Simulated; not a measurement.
# ZnO (zincite): optical response by level, part 3 of 3

How does ZnO (zincite) absorb light if electrons and holes don't interact? Plan: HSE06 for the gap; optics with PBE on 9×9×4; optics with r2SCAN on 9×9×4; optics with PBE and scissors to the HSE06 gap on 9×9×4.

Plane waves, PAW; no local fields, no excitons.

## (5) Optics, PBE + 1.72 eV scissors

The scissors of 1.724 eV comes from the difference of HSE06 and PBE direct gaps in separate runs.

Contents of input.yaml:

```yaml
crystal:
  lattice:
    - [3.2353522091, 0.0, 0.0]
    - [-1.6176761045, 2.8018972033, 0.0]
    - [0.0, 0.0, 5.2109131157]
  atoms:
    - { symbol: Zn, position: [0.3333333333, 0.6666666667, 0.499655108] }
    - { symbol: Zn, position: [0.6666666667, 0.3333333333, -0.000344892] }
    - { symbol: O, position: [0.6666666667, 0.3333333333, 0.379354892] }
    - { symbol: O, position: [0.3333333333, 0.6666666667, 0.879354892] }
kpoints:
  mp_grid: { grid: [9, 9, 4] }
hamiltonian:
  xc: pbe
scf:
  occupations: { method: fixed }
output:
  optics:
    e_range: [0, 12]
    de: 0.05
    sigma: 0.1
    bands: { spectra_wanted_up_to: 12 }
    scissors: 1.724
```

The run is started by

```bash
dft run input.yaml --threads 4 --pin off --max-ram 3686MiB --backend cpu --events-out ev --progress --plain --runs-dir out
```

What it wrote:

```text
Warning: RAYON_NUM_THREADS=4 ignored (pool sized by the plan → 4); use --threads N
Engine: dft, aarch64-unknown-linux-gnu
Pseudopotentials: kind: paw
Pseudopotential: Zn, paw, valence charge 12, recommended cutoff 420 eV (normal), Zn.paw
Pseudopotential: O, paw, valence charge 6, recommended cutoff 420 eV (normal), O.paw
Functional definition: PBE
  parameter kappa = 0.804
  parameter beta = 0.06672455060314922
  exchange = pbe_x(kappa = kappa, mu = beta*pi^2/3)
  correlation = pbe_c(beta = beta)
Crystal: 4 atoms, lattice volume = 47.238 Å³
Basis set: ecut = 420 eV, 941 PW (Γ)
Bands: 22, of which v1, the nominal top of the filled ones, is band 18 counted from 1 (17 counted from 0)
Symmetry: 12 space group operations
Space group: P63mc (ITA 186), of the structure as read, at distance tolerance 3.6e-5 Å
k-points: 36 of 324 (time reversal used)
Non-local potential: Zn, projectors of the file, l = 0: 2, l = 1: 2, l = 2: 3, l = 3: 1
Non-local potential: O, projectors of the file, l = 0: 2, l = 1: 2, l = 2: 1
PAW form: soft (Blöchl's): semilocal exchange-correlation on the pseudo side does not see the compensation charge
PAW one-centre angular grid: Zn, 590 points (default); XC on 64 Gauss nodes
PAW one-centre angular grid: O, 110 points (default); XC on 64 Gauss nodes
Initial density: superposition of atomic densities (neutral atoms: chi_scale 0, normalization atom), corrected by the library's trained network
Initial wavefunctions: pseudopotential atomic-orbital guess
Functional: x = pbe(κ = 0.804, μ = 0.2195149727645171), c = pbe(β = 0.06672455060314922)
SCF iter   1: F=—  HF=-7773.654061 eV  |F-HF|=—  |Δ(HF+E_count)|=         —  Δρ=6.84e-4  dr2=6.92e-5  ethr=1.77e-3  ⟨swp⟩=5.2  Hψ=3207  notcnv=0  defer=66
preconditioner: auto → Resta (q_TF=auto, 2.608 Å⁻¹)  ε∞=7.5  [insulator: Δε(μ)=0.810 eV  Ē_g=12.749 eV  n_scr=22 (ndim 8)  ℏωp=32.4 eV  f_vac=0.034  ε∞_Penn≈7.5]
SCF iter   2: F=—  HF=-7773.654954 eV  |F-HF|=—  |Δ(HF+E_count)|=   8.94e-4  Δρ=3.96e-4  dr2=2.39e-5  ethr=1.92e-7  ⟨swp⟩=2.9  Hψ=2096  notcnv=0  defer=70
SCF iter   3: F=—  HF=-7773.655044 eV  |F-HF|=—  |Δ(HF+E_count)|=   8.92e-5  Δρ=2.19e-4  dr2=1.03e-5  ethr=6.64e-8  ⟨swp⟩=2.0  Hψ=1386  notcnv=0  defer=30
SCF iter   4: F=—  HF=-7773.655082 eV  |F-HF|=—  |Δ(HF+E_count)|=   3.83e-5  Δρ=7.09e-5  dr2=1.73e-6  ethr=2.87e-8  ⟨swp⟩=2.0  Hψ=1469  notcnv=0  defer=33
SCF iter   5: F=—  HF=-7773.655081 eV  |F-HF|=—  |Δ(HF+E_count)|=   1.24e-6  Δρ=2.03e-5  dr2=1.71e-7  ethr=4.80e-9  ⟨swp⟩=2.4  Hψ=1392  notcnv=0  defer=1
SCF iter   6: F=—  HF=-7773.655081 eV  |F-HF|=—  |Δ(HF+E_count)|=   2.33e-7  Δρ=1.13e-5  dr2=3.33e-8  ethr=4.74e-10  ⟨swp⟩=2.0  Hψ=1368  notcnv=0  defer=1
SCF iter   7: F=—  HF=-7773.655081 eV  |F-HF|=—  |Δ(HF+E_count)|=   7.14e-8  Δρ=2.56e-6  dr2=3.21e-9  ethr=9.25e-11  ⟨swp⟩=2.0  Hψ=1391  notcnv=0  defer=1
SCF iter   8: F=—  HF=-7773.655081 eV  |F-HF|=—  |Δ(HF+E_count)|=   1.01e-9  Δρ=6.98e-7  dr2=2.41e-10  ethr=8.93e-12  ⟨swp⟩=2.0  Hψ=1356  notcnv=0  defer=1
SCF iter   9: F=-7773.655081 eV  HF=-7773.655081 eV  |F-HF|=6.37e-12  |Δ(HF+E_count)|=  2.12e-10  Δρ=1.28e-7  dr2=5.75e-12  ethr=1.00e-12  ⟨swp⟩=3.2  Hψ=3252  notcnv=0
SCF 1 converged in 9 iterations: F = -7773.655081 eV  dr2 = 5.75e-12
NSCF: frozen V_eff on 36 k-points
Optics k sum: 0 of 36 k-points
[...]
NSCF: frozen V_eff on 1 k-points
NSCF: frozen V_eff on 1 k-points
output.optics: what the bands over the 31 summed would add to eps1, eps2 and the energy-loss function is held between a lower and an upper bound (8 Lanczos steps). eps1, eps2 and their loss function (loss_summed_bands) are given on every row as the summed bands alone make them. Along an axis, on a row where the two bounds hold the loss function to about 1 % of the greater of itself and 0.5 % of |1/eps|, its cell (loss_completed) is given, with the completed eps1 and eps2 that it is formed of (a cell that is left empty reads nan in the table and null in the record). The two bounds hold it so along every axis on all 241 rows up to 12.000 eV. The run works to bound the rows up to 12.000 eV and no higher ones: a peak of the loss function over that energy may be left empty with no warning. To have the run work for it, set output.optics.bands.spectra_wanted_up_to to a higher energy. perfect_screening_sum, loss_f_sum_n_eff and, beside carriers, perfect_screening_limit are those of loss_summed_bands: over the bounded function the two sums would run over rows that are not all bounded, and lack what the bands left out lay past the top of the energy grid. Bounded is said of the bands left out alone, which are those that the basis at basis.ecutwfc holds: it says nothing of that cutoff, of the k-point mesh, of what the sum inside its cells errs by (eps2_relative_error), of the factors of all_electron_strengths, nor of how far the SCF is converged. The bands left out are taken at the k-points, and what their mean over the points' cells stands off that by is in neither bound: the run's estimate of it, which the test of a row counts in, is 0.04 % of |eps| at the most among the values given; where the mean stood off by over 0.5 % the points' spread read 0.1 to 3 times that
SCF converged after 9 iterations
Free energy (F): -7773.655081 eV
Harris-Foulkes:  -7773.655081 eV  (|F-HF|=6.37e-12)
Internal energy: -7773.655081 eV  (E = F + TS)
E sigma→0 (E₀):  -7773.655081 eV
Fermi energy:    7.343612 eV
--- Per-component energies (eV) ---
  E_band       = 68.845191
  E_kinetic    = 612.399844
  E_local      = -3991.612606  (includes V_loc(G=0)·N_el)
  E_nonlocal   = 1335.454625
  E_hartree    = 1641.062322
  E_xc         = -420.214411
  E_vxc        = -290.213218  (∫ρ·V_xc dr)
  E_paw        = -3980.484619  (= ΣΔE_a)
  E_vpaw       = -879.312348  (= ΣTr[D̂ρ^β])
  E_aug_tail   = 0.004192  (compensation charges beyond the density's cutoff)
  E_ewald      = -2970.264427
  E_smearing   = -0.000000  (= −TS)
  E_closure    = -0.000000  (closes the sum)
  Σ components = -7773.655081   (vs F -7773.655081, Δ=0.00e0)
--- Band table (eV; the first three rows and the last of 36) ---
  k-point 0: bands = ["-10.7977", "-10.0614", "1.5981", "1.5981", "1.6516", "1.6608", "1.7920", "1.7920", "2.8000", "2.8000", "3.0131", "3.0131", "3.2925", "6.5436", "6.5436", "7.2510", "7.3436", "7.3436", "8.1515", "12.6093", "15.5778", "20.3008"]
  k-point 1: bands = ["-10.6951", "-10.1747", "1.4665", "1.5439", "1.6142", "1.6142", "1.7501", "1.7501", "2.8418", "2.8418", "2.9938", "2.9938", "3.9178", "6.3046", "6.6629", "6.6629", "7.2288", "7.2288", "9.2851", "12.0873", "16.0563", "19.6789"]
  k-point 2: bands = ["-10.4402", "-10.4402", "1.3894", "1.3894", "1.6695", "1.6695", "1.6695", "1.6695", "2.9287", "2.9287", "2.9287", "2.9287", "5.0920", "5.0920", "6.9478", "6.9478", "6.9478", "6.9478", "10.8211", "10.8211", "17.4544", "17.4544"]
  k-point 35: bands = ["-9.9206", "-9.9206", "1.5768", "1.5768", "1.8094", "1.8094", "2.3707", "2.3707", "2.8060", "2.8060", "3.3361", "3.3361", "3.6164", "3.6164", "4.6308", "4.6308", "6.0846", "6.0846", "15.3762", "15.3762", "15.3848", "15.3848"]
```

It took 21 s on 4 threads of Arm Neoverse V2, shared host; peak memory 0.72 GiB.

optics.tsv begins:

```
# eps_inf(xx yy zz) = 4.048143 4.048143 4.094770
# eps_inf_bands = all
# eps_inf_summed_bands(xx yy zz) = 3.813778 3.813778 3.864173
# eps_inf_completed(xx yy zz) = 4.048143 4.048143 4.094770
# eps2_relative_error = 0.0006
# eps_inf_relative_error = 0.0045
# f_sum_n_eff(xx yy zz) = 10.708328 10.708328 10.809505 of n_electrons = 36.000000
# n_bands = 31
# n_bands_set_by = photon_energy
# valid_up_to_ev = 21.321248
# least_direct_gap_ev = 8.079329e-1 at k(fractional) = 0.000000 0.000000 0.000000, k_point = 0, channel = 0, bands = 17 18 (counted from 0)
```

The dielectric function from optics.tsv (yy equals xx), one row in 13 (narrow peaks fall between the rows):

```
E (eV)  ε₂ xx  ε₂ zz  ε₁ xx  ε₁ zz
  2.25   0.00   0.00   4.53   4.52
  2.90   1.57   1.50   4.64   5.05
  3.55   1.59   1.75   3.84   4.07
  4.20   1.45   1.67   3.54   3.66
  4.85   1.36   1.57   3.45   3.48
  5.50   1.33   1.51   3.46   3.42
  6.15   1.37   1.51   3.54   3.46
  6.80   1.50   1.58   3.66   3.56
  7.45   1.78   1.79   3.84   3.75
  8.10   2.42   2.41   3.82   4.06
  8.75   2.60   3.04   3.12   2.73
  9.40   2.37   2.48   2.71   2.56
 10.05   2.07   2.38   2.96   2.80
 10.70   2.43   3.03   3.45   2.64
 11.35   3.14   2.53   3.82   2.29
 12.00   5.04   2.54   2.44   3.03
```

The columns hold the bands summed alone, whose ε₁ at zero energy is 3.81 (xx, yy), 3.86 (zz), below the completed ε∞ of 4.05 (xx, yy), 4.09 (zz).

Tallest peaks of ε₂ (mean of the periodic axes): 3.0 at 8.40 eV, 2.8 at 8.85 eV, 2.9 at 11.15 eV. ε₂ still climbs above these at the end of the range, so the main peak lies higher.

## (6) The levels side by side

| level | mesh | least direct gap on the mesh (eV) | ε∞ | tallest peak of ε₂ | time |
| --- | --- | --- | --- | --- | --- |
| PBE | 9×9×4 | 0.81 | 5.17 (xx, yy), 5.20 (zz) | 4.9 at 10.85 eV (range ends at 12.0 eV) | 22 s |
| r2SCAN | 9×9×4 | 1.24 | 4.35 (xx, yy), 4.40 (zz) | 4.5 at 11.60 eV | 29 s |
| PBE + 1.72 eV scissors | 9×9×4 | 2.53 | 4.05 (xx, yy), 4.09 (zz) | not reached: ε₂ still climbs at 12.0 eV | 21 s |

## (7) Outcome

What follows sums up all 3 parts.

| quantity | value |
| --- | --- |
| ε∞, PBE | 5.17 (xx, yy), 5.20 (zz) |
| ε∞, r2SCAN | 4.35 (xx, yy), 4.40 (zz) |
| ε∞, PBE + 1.72 eV scissors | 4.05 (xx, yy), 4.09 (zz) |
| tallest peak of ε₂, PBE | 4.9 at 10.85 eV (range ends at 12.0 eV) |
| tallest peak of ε₂, r2SCAN | 4.5 at 11.60 eV |
| tallest peak of ε₂, PBE + 1.72 eV scissors | not reached: ε₂ still climbs at 12.0 eV |
| HSE06 direct gap | 2.53 eV |

**Reading.** From PBE to PBE + 1.72 eV scissors the direct gap grows from 0.81 to 2.53 eV, and ε∞ goes from 5.18 to 4.06 (mean of the axes): a wider gap screens less. The response is anisotropic: with PBE ε∞ is 5.17 (xx, yy), 5.20 (zz). Local fields and excitons are left out: both change ε∞, and without excitons the onset lacks its lines.
